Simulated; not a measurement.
**AsH2+ (singlet): inputs that go wrong at distance As1–H3 = 1.371 Å**

3 inputs are run for AsH2+ (singlet) as typed; the log has to tell whether the result can be used and what must change.

The runs use an electronic-structure code, Gaussian basis; the settings change from run to run.

22 further runs of the same task are left out: 15 that didn't finish, 7 set aside as unsound or not needed. Runs told in other sessions of the task aren't counted.

**1. The geometry**

The geometry derives from a PBE0/def2-TZVP stationary point (not a proven minimum). One bond is set to the value named and the two fragments are kept rigid. No spin-orbit coupling is included. The filled d shell of As may be among the frozen orbitals whatever the setting's name suggests.

3 atoms, charge 1, spin multiplicity 1.

Atoms are counted from 1 here; the program's logs count them from 0.

Bond lengths: As1–H2 1.530 Å, As1–H3 1.371 Å. Angles: H2–As1–H3 91.0°.

**2. Attempt 1**

The input, in.yaml:

```yaml
crystal:
  periodic: [false, false, false]
  atoms:
    - {symbol: As, position_ang: [0.000000, -0.026646, 0.001485]}
    - {symbol: H, position_ang: [0.000000, 1.046053, -1.089414]}
    - {symbol: H, position_ang: [0.000000, 0.934605, 0.979051]}
basis:
  gaussian: {orbitals: cc-pVTZ-DK}
total_charge: 1
correlation: {active_space: {window: {electrons: 2, orbitals: 2}, places: [1, 2]}}
```

On the command line:

```bash
> dft run in.yaml --threads 1 --pin off --events-out ev --progress --plain --max-ram 2393MiB
```

Log:

```text
Error: invalid value for `correlation.active_space`: name one of window, places and ras
```

Wall time 0.03 s (1 thread of Arm Neoverse V1, shared host).

**Diagnosis.** The run was refused. The active space is defined twice. Cure: keep one definition.

**3. Attempt 2**

The input, in.yaml:

```yaml
crystal:
  periodic: [false, false, false]
  atoms:
    - {symbol: As, position_ang: [0.000000, -0.026646, 0.001485]}
    - {symbol: H, position_ang: [0.000000, 1.046053, -1.089414]}
    - {symbol: H, position_ang: [0.000000, 0.934605, 0.979051]}
basis:
  gaussian: {orbitals: cc-pVDZ, fitting: {mean_field: def2-universal-jkfit}, point_charges: [{charge: -1.00, position_ang: [4.550, -0.298, -0.424]}]}
total_charge: 1
magnetization: {spin_polarized: false}
hamiltonian: {pseudopotentials: {relativity: none}}
correlation: {method: dmrg, electrons: outside_noble_gas}
scf: {lower_state_search: light}
```

The command is unchanged.

Log:

```text
Error: YAML parse error: error: line 12 column 23: unknown variant `dmrg`, expected one of mp2, rpa, ccsd, ccsd_t, bccd, bccd_t, ccsdt, ccsdt_q, ccsdt_q_b, ccsdtq, fci, sc_nevpt2, fic_nevpt4_sd, fic_mrcisd_q, fic_mrcisd_q_relaxed
  --> <input>:12:23
   |
10 | magnetization: {spin_polarized: false}
11 | hamiltonian: {pseudopotentials: {relativity: none}}
12 | correlation: {method: dmrg, electrons: outside_noble_gas}
   |                       ^ unknown variant `dmrg`, expected one of mp2, rpa, ccsd, ccsd_t, bccd, bccd_t, ccsdt, ccsdt_q, ccsdt_q_b, ccsdtq, fci, sc_nevpt2, fic_nevpt4_sd, fic_mrcisd_q, fic_mrcisd_q_relaxed
13 | scf: {lower_state_search: light}
   |
```

Wall time 0.03 s (1 thread of Arm Neoverse V1, shared host).

**Diagnosis.** The run was refused. The method's name isn't one that the program knows. To mend it, name one from the list in the message.

**4. Attempt 3**

The input, in.yaml:

```yaml
crystal:
  periodic: [false, false, false]
  atoms:
    - {symbol: As, position_ang: [0.000000, -0.050353, 0.002806]}
    - {symbol: H, position_ang: [0.000000, 1.976726, -2.058666]}
    - {symbol: H, position_ang: [0.000000, 1.766123, 1.850113]}
basis:
  gaussian: {orbitals: cc-pVDZ}
total_charge: 1
magnetization: {spin_polarized: true, initial_magnetization: 0}
hamiltonian: {xc: {name: PBE0}}
correlation: {method: bccd_t, electrons: valence}
```

Launched as before.

Log:

```text
Functional definition: PBE0
  name "PBE0"
  cite "Adamo & Barone, J. Chem. Phys. 110, 6158 (1999) doi:10.1063/1.478522"
  cite "Perdew, Burke & Ernzerhof, Phys. Rev. Lett. 77, 3865 (1996) doi:10.1103/PhysRevLett.77.3865"
  parent pbe
  parameter a = 0.25
  parameter kappa = 0.804
  parameter beta = 0.06672455060314922
  exchange = (1 - a)*pbe_x(kappa = kappa, mu = beta*pi^2/3) + a*exact_x
  correlation = pbe_c(beta = beta)
416 factors; integrals over basis functions are off by at most 6.7e-4 eV
mean field evaluation 1: about -60846.9568 eV, gradient 1.2e1 eV
mean field evaluation 2: about -60846.9576 eV, gradient 1.2e1 eV
mean field evaluation 4: about -60848.5443 eV, gradient 2.8e0 eV
mean field evaluation 8: about -60848.6476 eV, gradient 2.4e-1 eV
mean field evaluation 16: about -60848.6484 eV, gradient 3.9e-5 eV
mean field evaluation 32: about -60849.5773 eV, gradient 8.3e-2 eV
mean field evaluation 64: about -60849.3633 eV, gradient 4.3e-5 eV
mean field evaluation 96: about -60849.5915 eV, gradient 2.9e-1 eV
mean field evaluation 128: about -60846.9568 eV, gradient 1.2e1 eV
mean field evaluation 160: about -60849.5996 eV, gradient 5.0e-2 eV
mean field evaluation 192: about -60849.3628 eV, gradient 6.3e-2 eV
mean field -60849.60143101 eV, -2236.1816072483 hartree, gradient 2.2e-6 eV, S^2 1.483958; 15 other end points of the search recorded, 0 dependent functions left out
9 core orbitals not correlated: weight in the atoms' cores, before any rotation towards them, 1.000 or more for the frozen orbitals, at most 0.000 for the correlated occupied ones
reference -60812.07206037 eV, -2234.8024283157 hartree; 8, 8 occupied and 20, 20 virtual orbitals, 416 factors
second order -1.98967437 eV of doubles, -0.37490714 eV of singles
cycle   1  -2.66788099 eV  change   -3.0e-1 eV  update   6.0e-2
cycle   2  -2.83780247 eV  change   -1.7e-1 eV  update   3.1e-2
cycle   3  -2.85332430 eV  change   -1.6e-2 eV  update   1.8e-2
cycle   4  -2.86669288 eV  change   -1.3e-2 eV  update   1.5e-2
cycle   5  -2.90691493 eV  change   -4.0e-2 eV  update   1.4e-2
cycle   6  -2.95458074 eV  change   -4.8e-2 eV  update   1.2e-2
cycle   7  -2.95626478 eV  change   -1.7e-3 eV  update   9.9e-3
cycle   8  -3.01710728 eV  change   -6.1e-2 eV  update   7.2e-3
cycle   9  -2.97607025 eV  change    4.1e-2 eV  update   8.9e-3
cycle  10  -2.99301454 eV  change   -1.7e-2 eV  update   4.4e-3
cycle  11  -2.97987171 eV  change    1.3e-2 eV  update   4.2e-3
cycle  12  -2.98343497 eV  change   -3.6e-3 eV  update   4.1e-3
cycle  13  -2.98695342 eV  change   -3.5e-3 eV  update   4.0e-3
cycle  14  -3.00418102 eV  change   -1.7e-2 eV  update   3.8e-3
cycle  15  -3.00078486 eV  change    3.4e-3 eV  update   3.7e-3
cycle  16  -3.00754677 eV  change   -6.8e-3 eV  update   3.5e-3
cycle  17  -3.00745726 eV  change    9.0e-5 eV  update   3.5e-3
cycle  18  -3.00728604 eV  change    1.7e-4 eV  update   3.3e-3
cycle  19  -3.01715842 eV  change   -9.9e-3 eV  update   3.0e-3
cycle  20  -3.02079137 eV  change   -3.6e-3 eV  update   3.1e-3
cycle  21  -3.00917407 eV  change    1.2e-2 eV  update   3.1e-3
cycle  22  -3.02173647 eV  change   -1.3e-2 eV  update   2.5e-3
cycle  23  -3.03042268 eV  change   -8.7e-3 eV  update   3.1e-3
cycle  24  -3.03238650 eV  change   -2.0e-3 eV  update   3.8e-3
cycle  25  -3.01761701 eV  change    1.5e-2 eV  update   3.9e-3
cycle  26  -3.03410290 eV  change   -1.6e-2 eV  update   2.0e-3
cycle  27  -3.03410859 eV  change   -5.7e-6 eV  update   2.8e-3
cycle  28  -3.03233714 eV  change    1.8e-3 eV  update   2.7e-3
cycle  29  -3.03253930 eV  change   -2.0e-4 eV  update   2.1e-3
cycle  30  -3.02718230 eV  change    5.4e-3 eV  update   1.7e-3
cycle  31  -3.03172397 eV  change   -4.5e-3 eV  update   1.0e-3
cycle  32  -3.02450017 eV  change    7.2e-3 eV  update   1.3e-3
cycle  33  -3.02989880 eV  change   -5.4e-3 eV  update   1.0e-3
cycle  34  -3.02928974 eV  change    6.1e-4 eV  update   9.6e-4
cycle  35  -3.02903718 eV  change    2.5e-4 eV  update   9.7e-4
cycle  36  -3.02928438 eV  change   -2.5e-4 eV  update   9.0e-4
cycle  37  -3.02999610 eV  change   -7.1e-4 eV  update   8.5e-4
cycle  38  -3.02718901 eV  change    2.8e-3 eV  update   8.5e-4
cycle  39  -3.02673040 eV  change    4.6e-4 eV  update   6.0e-4
cycle  40  -3.02591033 eV  change    8.2e-4 eV  update   5.9e-4
cycle  41  -3.02569411 eV  change    2.2e-4 eV  update   5.8e-4
cycle  42  -3.02571117 eV  change   -1.7e-5 eV  update   5.7e-4
cycle  43  -3.02575985 eV  change   -4.9e-5 eV  update   5.7e-4
cycle  44  -3.02574332 eV  change    1.7e-5 eV  update   5.8e-4
cycle  45  -3.02579634 eV  change   -5.3e-5 eV  update   5.8e-4
cycle  46  -3.02578883 eV  change    7.5e-6 eV  update   5.8e-4
cycle  47  -3.02583193 eV  change   -4.3e-5 eV  update   5.7e-4
cycle  48  -3.02562165 eV  change    2.1e-4 eV  update   5.7e-4
cycle  49  -3.02577288 eV  change   -1.5e-4 eV  update   5.8e-4
cycle  50  -3.02585150 eV  change   -7.9e-5 eV  update   5.7e-4
cycle  51  -3.02565765 eV  change    1.9e-4 eV  update   5.7e-4
cycle  52  -3.02614033 eV  change   -4.8e-4 eV  update   5.8e-4
cycle  53  -3.02699818 eV  change   -8.6e-4 eV  update   5.6e-4
cycle  54  -3.02747112 eV  change   -4.7e-4 eV  update   5.5e-4
cycle  55  -3.02569317 eV  change    1.8e-3 eV  update   6.4e-4
cycle  56  -3.02651407 eV  change   -8.2e-4 eV  update   3.5e-4
cycle  57  -3.02590652 eV  change    6.1e-4 eV  update   4.5e-4
cycle  58  -3.02603697 eV  change   -1.3e-4 eV  update   2.9e-4
cycle  59  -3.02570218 eV  change    3.3e-4 eV  update   2.6e-4
cycle  60  -3.02604900 eV  change   -3.5e-4 eV  update   1.5e-4
cycle  61  -3.02617634 eV  change   -1.3e-4 eV  update   1.4e-4
cycle  62  -3.02598182 eV  change    1.9e-4 eV  update   1.3e-4
cycle  63  -3.02585627 eV  change    1.3e-4 eV  update   7.0e-5
cycle  64  -3.02579341 eV  change    6.3e-5 eV  update   5.4e-5
cycle  65  -3.02575419 eV  change    3.9e-5 eV  update   4.7e-5
cycle  66  -3.02573049 eV  change    2.4e-5 eV  update   4.1e-5
cycle  67  -3.02569223 eV  change    3.8e-5 eV  update   3.7e-5
cycle  68  -3.02565487 eV  change    3.7e-5 eV  update   3.1e-5
cycle  69  -3.02562793 eV  change    2.7e-5 eV  update   2.3e-5
cycle  70  -3.02561713 eV  change    1.1e-5 eV  update   1.7e-5
cycle  71  -3.02561047 eV  change    6.7e-6 eV  update   1.3e-5
perturbative correction -0.14924533 eV, -0.0054846646 hartree
Total energy: -60815.24691616 eV, -2234.9191021141 hartree
```

Wall time 15 s (1 thread of Arm Neoverse V1, shared host).

What is wrong: The run converged, which proves nothing about the input. The coordinates are scaled by the bohr-ångström factor. The shortest distance is 2.59 Å, against 1.37 Å in the geometry of step 1. Its energy belongs to another geometry. Fix: restore the coordinates in ångström.

**5. Summary**

| attempt | level | ended | cause | time |
| --- | --- | --- | --- | --- |
| 1 | CASSCF(2,2)/cc-pVTZ-DK | refused | the active space is defined twice | 0.03 s |
| 2 | 'dmrg'/cc-pVDZ | refused | the method's name isn't one that the program knows | 0.03 s |
| 3 | BCCD(T)/cc-pVDZ | converged | the coordinates are scaled by the bohr-ångström factor | 15 s |

2 refused, 1 converged. The input that converges on a wrong geometry or spin is the dangerous one: no error points at it, so geometry and ⟨S²⟩ have to be checked.
